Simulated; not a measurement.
# InSb: Hf on a In site, part 3 of 3

What does Hf on a In site do to the electrons of InSb (F-43m host)? The defect is relaxed in a supercell and its densities are compared with the perfect crystal's.

DFT PBE, scalar-relativistic, plane waves, PAW.

## Step 6: Charge state +1 at the neutral geometry

A uniform background compensates the charge; no finite-size correction is applied.

input.yaml

```yaml
crystal:
  lattice:
    - [0.0, 9.7173, 9.7173]
    - [9.7173, 0.0, 9.7173]
    - [9.7173, 9.7173, 0.0]
  atoms:
    - { symbol: Hf, position: [0.0010687083, -0.0005067317, 2.53739e-05], spin: 0.2 }
    - { symbol: In, position: [-0.0012122077, -0.0013547982, 0.3349076524] }
    - { symbol: In, position: [-0.001097256, -0.0012956874, 0.6674629236] }
    - { symbol: In, position: [-0.0012214344, 0.3349970117, -0.0013323422] }
    - { symbol: In, position: [0.0008842272, 0.3329927007, 0.3329992237] }
    - { symbol: In, position: [-0.001260008, 0.3348352722, 0.6676998245] }
    - { symbol: In, position: [-0.0011393446, 0.6675538755, -0.0013848487] }
    - { symbol: In, position: [-0.0012810608, 0.6673301981, 0.3352318665] }
    - { symbol: In, position: [-0.0005181107, 0.6668135973, 0.6667886471] }
    - { symbol: In, position: [0.3356703963, -0.0013225791, -0.0013773488] }
    - { symbol: In, position: [0.3331426679, 0.000904989, 0.3329941792] }
    - { symbol: In, position: [0.3352925883, -0.0013672668, 0.6675485833] }
    - { symbol: In, position: [0.3331491538, 0.3330669209, 0.0008778329] }
    - { symbol: In, position: [0.3331081833, 0.3329857843, 0.3330348407] }
    - { symbol: In, position: [0.3341984375, 0.3341072763, 0.6658570873] }
    - { symbol: In, position: [0.3353868103, 0.6674794623, -0.0013326278] }
    - { symbol: In, position: [0.3342127307, 0.6658411079, 0.3341270632] }
    - { symbol: In, position: [0.3341749341, 0.6658917272, 0.6658832983] }
    - { symbol: In, position: [0.668163659, -0.001185661, -0.0013037163] }
    - { symbol: In, position: [0.6677544074, -0.0013510205, 0.3349124786] }
    - { symbol: In, position: [0.6671013248, -0.000699968, 0.6668716263] }
    - { symbol: In, position: [0.6678458334, 0.3347558659, -0.0012456437] }
    - { symbol: In, position: [0.6659416405, 0.3340607251, 0.3340622059] }
    - { symbol: In, position: [0.6659285426, 0.3341031747, 0.6658585648] }
    - { symbol: In, position: [0.6670799217, 0.6669511508, -0.0006507205] }
    - { symbol: In, position: [0.6659043362, 0.6658387438, 0.3341276253] }
    - { symbol: In, position: [0.6670109101, 0.6668327473, 0.666900637] }
    - { symbol: Sb, position: [0.08265658, 0.0820283985, 0.081854018], spin: 0.2 }
    - { symbol: Sb, position: [0.0824800335, 0.0824052084, 0.4174521807] }
    - { symbol: Sb, position: [0.0821666561, 0.081755832, 0.7541456487], spin: 0.2 }
    - { symbol: Sb, position: [0.0824835612, 0.4175832998, 0.0823663093] }
    - { symbol: Sb, position: [0.0824353976, 0.4173601634, 0.4176950664] }
    - { symbol: Sb, position: [0.0842116952, 0.4168428842, 0.7494215951] }
    - { symbol: Sb, position: [0.0823346338, 0.753531482, 0.0821882502], spin: 0.2 }
    - { symbol: Sb, position: [0.084222312, 0.7494401217, 0.4168169768] }
    - { symbol: Sb, position: [0.0842002199, 0.7494949976, 0.7493672423] }
    - { symbol: Sb, position: [0.4181281738, 0.0824827972, 0.0823651976] }
    - { symbol: Sb, position: [0.4177355543, 0.0823973294, 0.4175200233] }
    - { symbol: Sb, position: [0.4171214217, 0.0842183677, 0.7493716503] }
    - { symbol: Sb, position: [0.4178267015, 0.4174752174, 0.0824069009] }
    - { symbol: Sb, position: [0.4163786145, 0.4164310999, 0.4163710755] }
    - { symbol: Sb, position: [0.4163657011, 0.4164734382, 0.7507668196] }
    - { symbol: Sb, position: [0.417114968, 0.7494803651, 0.0841820881] }
    - { symbol: Sb, position: [0.416353156, 0.7508732943, 0.4163923748] }
    - { symbol: Sb, position: [0.4170413653, 0.7494269961, 0.7494093773] }
    - { symbol: Sb, position: [0.7552930554, 0.0817136888, 0.0817996651], spin: 0.2 }
    - { symbol: Sb, position: [0.7495005669, 0.0841713713, 0.4168708447] }
    - { symbol: Sb, position: [0.7496176694, 0.0842304687, 0.7494450221] }
    - { symbol: Sb, position: [0.7494998235, 0.4169670473, 0.0841285396] }
    - { symbol: Sb, position: [0.7507118172, 0.4164302033, 0.4163674509] }
    - { symbol: Sb, position: [0.7494674759, 0.4168264212, 0.749504594] }
    - { symbol: Sb, position: [0.7495899902, 0.7496123493, 0.0841923012] }
    - { symbol: Sb, position: [0.7494441372, 0.7494471037, 0.4168857454] }
    - { symbol: Sb, position: [0.7500936525, 0.7499931799, 0.7499874718] }
magnetization:
  spin_polarized: true
total_charge: 1
basis:
  ecutwfc: 420
  fft_grid_basis: typed
kpoints:
  mp_grid: { grid: [1, 1, 1] }
hamiltonian:
  xc: pbe
  pseudopotentials: { kind: paw }
scf:
  occupations: { method: gaussian, width: 0.05 }
output:
  forces: true
  stress: false
  eigenvalues: true
  bader: true
  write_density: true
  volumetric_format: npy
  populations: true
```

The run is started by

```bash
$ dft run input.yaml --threads 8 --pin off --max-ram 16384MiB --backend cpu --events-out ev --progress --plain --runs-dir out
```

Log:

```text
Warning: RAYON_NUM_THREADS=8 ignored (pool sized by the plan → 8); use --threads N
Engine: dft, aarch64-unknown-linux-gnu
Pseudopotentials: kind: paw
Pseudopotential: Hf, paw, valence charge 26, recommended cutoff 420 eV (normal), Hf.paw
Pseudopotential: In, paw, valence charge 13, recommended cutoff 420 eV (normal), In.paw
Pseudopotential: Sb, paw, valence charge 15, recommended cutoff 420 eV (normal), Sb.paw
Functional definition: PBE
  parameter kappa = 0.804
  parameter beta = 0.06672455060314922
  exchange = pbe_x(kappa = kappa, mu = beta*pi^2/3)
  correlation = pbe_c(beta = beta)
Crystal: 54 atoms, lattice volume = 1835.130 Å³
Basis set: ecut = 420 eV, 35749 PW (Γ), exchange–correlation on 192×192×192 points (8 copies of the dense FFT grid, shifted against one another)
Bands: 462, of which v1, the nominal top of the filled ones, is band 384 counted from 1 (383 counted from 0)
Symmetry: 1 space group operations
Space group: P1 (ITA 1), of the structure as read, at distance tolerance 1.2e-4 Å
Magnetic group: BNS 1.1 (UNI 1), of the structure as read, at distance tolerance 1.2e-4 Å
k-points: 1
Non-local potential: Hf, projectors of the file, l = 0: 3, l = 1: 2, l = 2: 2, l = 3: 3
Non-local potential: In, projectors of the file, l = 0: 2, l = 1: 2, l = 2: 2, l = 3: 2
Non-local potential: Sb, projectors of the file, l = 0: 2, l = 1: 2, l = 2: 2, l = 3: 2
PAW form: soft (Blöchl's): semilocal exchange-correlation on the pseudo side does not see the compensation charge
PAW one-centre angular grid: Hf, 590 points (default); XC on 64 Gauss nodes
PAW one-centre angular grid: In, 590 points (default); XC on 64 Gauss nodes
PAW one-centre angular grid: Sb, 590 points (default); XC on 64 Gauss nodes
Initial density: superposition of atomic densities (chi_scale 0.1, normalization cell, long waves kept (reshape's long-wave potential 0.27 eV rms))
Starting moments: Σ|m| = 1 μB on 5 of 54 sites
Initial wavefunctions: pseudopotential atomic-orbital guess
Functional: x = pbe(κ = 0.804, μ = 0.2195149727645171), c = pbe(β = 0.06672455060314922)
SCF iter   1: F=—  HF=-336353.386377 eV  |F-HF|=—  |Δ(HF+E_count)|=         —  Δρ=1.95e-2 (↑1.95e-2 ↓1.73e-2)  dr2=1.20e2  dr2_m=6.35e-2  M=2.178 μB ∫|m|=2.182 μB  β_m=0.30  ethr=3.10e-3  ⟨swp⟩=6.0  Hψ=3376  notcnv=0  defer=76
Mixer restart at iter 1: flushing history
preconditioner: auto → Kerker (q_TF=auto, 2.360 Å⁻¹)  [metal: Δε(μ)=0.012 eV  Ē_g=12.669 eV  σ=0.050 eV  W_gap=0.13  n_scr=410 (ndim 8)  ℏωp=18.9 eV  f_vac=0.016  D(μ)=87.18/eV (n_scr^D=748)]
spin=Collinear: Kerker preconditioning applied to the charge; magnetization (m = ρ↑ − ρ↓) channel mixes plain (no charge-response kernel on spin).
SCF iter   2: F=—  HF=-336351.990632 eV  |F-HF|=—  |Δ(HF+E_count)|=    1.40e0  Δρ=1.45e-2 (↑1.45e-2 ↓1.20e-2)  dr2=6.54e1  dr2_m=1.04e-1  M=3.088 μB ∫|m|=3.103 μB  β_m=0.60  ethr=3.10e-3  ⟨swp⟩=3.0  Hψ=1856  notcnv=0  defer=130
[... 6 lines left out ...]
spin=Collinear: Resta preconditioning applied to the charge; magnetization (m = ρ↑ − ρ↓) channel mixes plain (no charge-response kernel on spin).
[... 7 lines left out ...]
SCF iter  15: F=—  HF=-336347.099947 eV  |F-HF|=—  |Δ(HF+E_count)|=   2.44e-6  Δρ=4.37e-6 (↑4.37e-6 ↓4.29e-6)  dr2=2.07e-7  dr2_m=2.98e-7  M=0.030 μB ∫|m|=0.031 μB  β_m=0.96  ethr=2.86e-11  ⟨swp⟩=3.0  Hψ=2131  notcnv=0  defer=136
SCF iter  16: F=—  HF=-336347.099949 eV  |F-HF|=—  |Δ(HF+E_count)|=   1.75e-6  Δρ=2.58e-6 (↑2.41e-6 ↓2.58e-6)  dr2=2.08e-7  dr2_m=7.61e-8  M=0.016 μB ∫|m|=0.016 μB  β_m=0.85  ethr=2.70e-11  ⟨swp⟩=3.0  Hψ=2463  notcnv=0  defer=136
SCF iter  17: F=-336347.099949 eV  HF=-336347.099949 eV  |F-HF|=1.82e-8  |Δ(HF+E_count)|=   4.69e-7  Δρ=8.77e-7 (↑7.83e-7 ↓8.77e-7)  dr2=3.49e-8  dr2_m=8.70e-9  M=0.005 μB ∫|m|=0.005 μB  ethr=1.30e-11  ⟨swp⟩=15.0  Hψ=6436  notcnv=0
SCF 1 converged in 17 iterations: F = -336347.099949 eV  dr2 = 3.49e-8
iteration 17: the least curvature of the free energy that was read at this close is 0.222 (0.293 in the run's own bands): not negative
[... 82 lines left out ...]
  max |Σ_I F_I| component: 8.98e-6 eV/Å
--- Band table (eV) ---
[... 2 lines left out ...]
--- Löwdin populations: 54 sites ---
  site symbol       q [e]    m [muB]
     0     Hf     25.4418     0.0002
     1     In     12.9774     0.0000
     2     In     12.9771     0.0000
     3     In     12.9775     0.0000
     4     In     12.9800     0.0000
     5     In     12.9772     0.0000
     6     In     12.9775     0.0000
     7     In     12.9774     0.0000
     8     In     12.9804     0.0000
     9     In     12.9773     0.0000
    10     In     12.9799     0.0000
    11     In     12.9771     0.0000
    12     In     12.9799     0.0000
    13     In     12.9799     0.0000
    14     In     12.9780     0.0000
    15     In     12.9774     0.0000
    16     In     12.9780     0.0000
    17     In     12.9780     0.0000
    18     In     12.9767     0.0000
    19     In     12.9767     0.0000
    20     In     12.9803     0.0000
    21     In     12.9767     0.0000
    22     In     12.9779     0.0000
    23     In     12.9779     0.0000
    24     In     12.9803     0.0000
    25     In     12.9780     0.0000
    26     In     12.9802     0.0000
    27     Sb     15.0682     0.0001
    28     Sb     14.9433     0.0001
    29     Sb     15.0681     0.0001
    30     Sb     14.9430     0.0001
    31     Sb     14.9432     0.0001
    32     Sb     14.9455     0.0002
    33     Sb     15.0684     0.0001
    34     Sb     14.9455     0.0002
    35     Sb     14.9455     0.0002
    36     Sb     14.9436     0.0001
    37     Sb     14.9438     0.0001
    38     Sb     14.9456     0.0002
    39     Sb     14.9436     0.0001
    40     Sb     14.9487     0.0003
    41     Sb     14.9488     0.0003
    42     Sb     14.9455     0.0002
    43     Sb     14.9487     0.0003
    44     Sb     14.9456     0.0002
    45     Sb     15.0677     0.0001
    46     Sb     14.9457     0.0002
    47     Sb     14.9457     0.0002
    48     Sb     14.9456     0.0002
    49     Sb     14.9488     0.0003
    50     Sb     14.9457     0.0002
    51     Sb     14.9456     0.0002
    52     Sb     14.9456     0.0002
    53     Sb     14.9495     0.0002
  spilling = 0.001431 (of n_electrons = 768.000000)
--- Bader charges: 54 sites ---
  site symbol  charge [e]  shift [e]    m [muB]
     0     Hf      1.4289     0.0010     0.0002
     1     In      0.5112     0.0005     0.0000
     2     In      0.5112     0.0005     0.0000
     3     In      0.5110     0.0005     0.0000
     4     In      0.5125     0.0005     0.0001
     5     In      0.5112     0.0005     0.0000
     6     In      0.5110     0.0005     0.0000
     7     In      0.5111     0.0005     0.0000
     8     In      0.5053     0.0006     0.0000
     9     In      0.5113     0.0005     0.0000
    10     In      0.5127     0.0005     0.0001
    11     In      0.5116     0.0005     0.0000
    12     In      0.5126     0.0005     0.0001
    13     In      0.5127     0.0005     0.0001
    14     In      0.5092     0.0006     0.0001
    15     In      0.5113     0.0005     0.0000
    16     In      0.5092     0.0006     0.0001
    17     In      0.5092     0.0006     0.0001
    18     In      0.5115     0.0005     0.0000
    19     In      0.5117     0.0005     0.0000
    20     In      0.5055     0.0006     0.0000
    21     In      0.5115     0.0005     0.0000
    22     In      0.5092     0.0006     0.0001
    23     In      0.5092     0.0006     0.0001
    24     In      0.5054     0.0006     0.0000
    25     In      0.5092     0.0006     0.0001
    26     In      0.5055     0.0006     0.0000
    27     Sb     -0.7186     0.0005     0.0001
    28     Sb     -0.4729     0.0005     0.0002
    29     Sb     -0.7183     0.0004     0.0001
    30     Sb     -0.4726     0.0005     0.0002
    31     Sb     -0.4729     0.0005     0.0002
    32     Sb     -0.4685     0.0006     0.0002
    33     Sb     -0.7187     0.0005     0.0001
    34     Sb     -0.4684     0.0006     0.0002
    35     Sb     -0.4685     0.0006     0.0002
    36     Sb     -0.4733     0.0005     0.0002
    37     Sb     -0.4736     0.0005     0.0002
    38     Sb     -0.4687     0.0006     0.0002
    39     Sb     -0.4733     0.0005     0.0002
    40     Sb     -0.4712     0.0006     0.0003
    41     Sb     -0.4712     0.0006     0.0003
    42     Sb     -0.4686     0.0006     0.0002
    43     Sb     -0.4712     0.0006     0.0003
    44     Sb     -0.4687     0.0006     0.0002
    45     Sb     -0.7176     0.0004     0.0001
    46     Sb     -0.4688     0.0006     0.0002
    47     Sb     -0.4688     0.0006     0.0002
    48     Sb     -0.4686     0.0006     0.0002
    49     Sb     -0.4713     0.0006     0.0003
    50     Sb     -0.4687     0.0006     0.0002
    51     Sb     -0.4686     0.0006     0.0002
    52     Sb     -0.4687     0.0006     0.0002
    53     Sb     -0.4719     0.0006     0.0003
  estimated error of the sums over rays = 3.9e-4 e
```

It took 3.9 min on 8 threads of Arm Neoverse V2, shared host; peak memory 4.7 GiB.

Change of density from the neutral defect, for each electron.

Change of density from the neutral defect, for each electron in a lattice plane of the grid's cell (edges 13.74 and 13.74 Å, at 0.001 of the third edge), which holds Hf and In.

Values in 10⁻³ e/Å³, 12 rows by 12 columns:
```
-0.96 -0.94 -0.75 -0.33 -0.94 -0.85 -0.27 -0.28 -0.83 -0.98 -0.34 -0.75
-0.76 -0.56 -0.76 -0.33 -0.58 -1.40 -0.63 -0.28 -0.64 -1.40 -0.57 -0.34
-0.51 -0.86 -0.89 -0.51 -0.98 -1.39 -1.52 -0.73 -0.74 -1.47 -1.44 -0.97
 0.77 -0.52 -0.40 -0.49  0.68 -0.84 -0.64 -0.71  0.83 -0.74 -0.64 -0.82
-0.60 -0.69 -0.23 -0.23 -0.68 -0.61 -0.27 -0.28 -0.71 -0.74 -0.28 -0.28
-0.75 -1.11 -0.51 -0.25 -0.52 -1.13 -0.73 -0.27 -0.65 -1.48 -0.63 -0.27
-0.61 -1.12 -1.53 -0.83 -0.85 -1.49 -1.15 -0.60 -0.85 -1.39 -1.43 -0.83
 0.77 -0.70 -0.53 -0.82  0.47 -0.85 -0.52 -0.67  0.68 -0.99 -0.58 -0.93
-0.51 -0.50 -0.23 -0.25 -0.83 -0.84 -0.25 -0.23 -0.50 -0.52 -0.33 -0.33
-0.75 -0.86 -0.41 -0.23 -0.52 -1.50 -0.52 -0.23 -0.39 -0.87 -0.75 -0.74
-0.96 -0.55 -0.88 -0.49 -0.69 -1.12 -1.14 -0.68 -0.52 -0.86 -0.57 -0.93
-0.93 -0.96 -0.76 -0.50  0.78 -0.61 -0.75 -0.60  0.78 -0.51 -0.75 -0.95
```
Columns run along the first of these edges and rows up along the second, over one cell in 12 and 12 even steps from the bottom left corner. Atoms in the plane (fractional): Hf at (0.00, 0.00), In at (1.00, 0.33), In at (1.00, 0.67), In at (0.34, 1.00), In at (0.33, 0.33), In at (0.34, 0.67), In at (0.67, 1.00), In at (0.67, 0.33), In at (0.67, 0.67).

> Does the defect hold the charge?

The hole is spread through the supercell, as for a shallow or band-like state: about 10 % lies on the atoms within 3.2 Å of the site, which are 10 % of all atoms. Neither charge state has a moment in this calculation.

## Step 7: What came out

What follows sums up all 3 parts.

| quantity | value |
| --- | --- |
| gap of the perfect supercell on its mesh | none (metal) |
| neutral defect | moment 0.00 μB, largest force 0.01 eV/Å |
| charge +1 | moment 0.01 μB, largest force 0.05 eV/Å |

What this shows: The state is spread through the supercell, as for a shallow or band-like state: about 10 % lies on the atoms within 3.2 Å of the site, which are 10 % of all atoms. Its character is Sb 5p (60 %), In 5s (15 %) and In 5p (10 %). The hole is spread through the supercell, as for a shallow or band-like state: about 10 % lies on the atoms within 3.2 Å of the site, which are 10 % of all atoms. Neither charge state has a moment in this calculation. The supercell is small: defect states overlap with their copies. Spin-orbit coupling is left out for Hf, Sb. InSb is measured to have a gap, so the metal found with PBE is a failure of that level.
